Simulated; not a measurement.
Input of a run:

The input input.yaml:

```yaml
crystal:
  lattice:
    - [1.412615, -5.210747, 0.0]
    - [1.412615, 5.210747, 0.0]
    - [0.0, 0.0, 4.343424]
  atoms:
    - { symbol: Cu, position: [0.167253, 0.832747, 0.75] }
    - { symbol: Cu, position: [0.832747, 0.167253, 0.25] }
    - { symbol: O, position: [0.78897, 0.21103, 0.75] }
    - { symbol: O, position: [0.21103, 0.78897, 0.25] }
    - { symbol: O, position: [0.551486, 0.448514, 0.75] }
    - { symbol: O, position: [0.448514, 0.551486, 0.25] }
hamiltonian:
  xc: pbesol
  pseudopotentials: { kind: paw }
kpoints:
  mp_grid: { grid: [8, 8, 6] }
scf:
  occupations: { method: fermi_dirac, width: 0.05 }
  n_extra_bands: 15
output:
  forces: true
  stress: true
  eigenvalues: true
  dos: { projected: false, de: 0.05, nscf_kmesh: { grid: [12, 12, 9] } }
  write_density: true
  write_potential: true
  elf: true
  volumetric_format: npy
```

Potentials or basis: built-in PAW.

Run with:

```bash
$ dft run input.yaml --threads 2 --pin off --max-ram 5632MiB --backend cpu --events-out ev --progress --plain --runs-dir out
```

**Question.** What does it give for the density of states at the Fermi level?

**Answer.** 6.50 states/eV per cell.

**Question.** Predict the band gap on the k mesh.

**Answer.** None (metal or under the smearing width).

**Question.** Estimate the largest force.

**Answer.** 0.510 eV/Å.

Stress tensor (GPa, compression positive):
```
-10.89   0.00   0.00
  0.00  -8.58   0.00
  0.00   0.00  -6.70
```

Caveat: the pressure holds a Pulay correction of +0.9 GPa for the finite cutoff; the run has no spin polarisation; semilocal functionals often make such compounds metallic where correlation or magnetic order opens a gap, which also shifts bond lengths; the PAW data sets come from PBE, with cores solved anew for the run's functional, which leaves a small shift of forces and pressure; the density of states is complete only up to the lowest level of the last band computed. With open d or f shells a metallic result of PBEsol can be an artefact of self-interaction; +U or a hybrid may open a gap.

A run of the calculation behind this (6 atoms in its input) took 13 s of wall time on 2 threads of AMD EPYC 7R13 (Zen 3), with a peak memory of 0.69 GiB. The host was shared, and the program was a development build.
